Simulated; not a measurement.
## CaB2: the effect of target pressure

The system is CaB2.

```
Ca B
1.0
     3.22643    0.00000    0.00000
    -1.61322    2.79417    0.00000
     0.00000    0.00000    4.06739
Ca B
1 2
Direct
  0.00000 0.00000 0.00000
  0.66667 0.33333 0.50000
  0.33333 0.66667 0.50000
```

The cell comes from a database or a generator and needn't be the stable form of this composition.

Alike in all runs:

- Program: an electronic-structure code
- Task: relaxation of cell and atoms
- Functional: r2SCAN
- Potentials or basis: built-in PAW
- Cutoff: 500 eV (not typed: the program's choice for these potentials)
- k mesh: 9 × 9 × 7
- Occupations: fermi-dirac, width 0.05 eV
- Spin: no spin polarisation

Each run relaxes the cell or the atoms first.

```csv
target pressure,relaxed volume (Å³/atom)
0 GPa,?
2 GPa,12.00
5 GPa,11.74
10 GPa,11.36
20 GPa,10.74
30 GPa,10.24
```

Q: What does the run with target pressure 0 GPa give?

A: Relaxed volume 12.19 Å³/atom.

Worked out: In Murnaghan's law V^(-B') rises as a straight line in P. The other rows fit best with B' = 3.4, V0 = 12.18 Å³/atom and B0 = 127 GPa, which gives 12.18 Å³/atom at 0 GPa, against the run's 12.19.

Caveats: the plane-wave basis is chosen anew once the cell has moved, so the energies of steps on either side of that aren't comparable; the PAW data sets come from PBE, with cores solved anew for the run's functional, which leaves a small shift of forces and pressure; the volume moved by over 15 % (some runs).

Cost: 6 timed runs behind this (r2SCAN cell relaxation; inputs of 3 atoms) needed 7.7 to 13 s of wall time each (median 12 s), on 2 threads of Arm Neoverse V1. Launch command: `dft run input.yaml --threads 2 --pin off --max-ram 5632MiB --backend cpu --events-out ev --progress --plain --runs-dir out`. The hosts were shared with other jobs. The program was a development build.
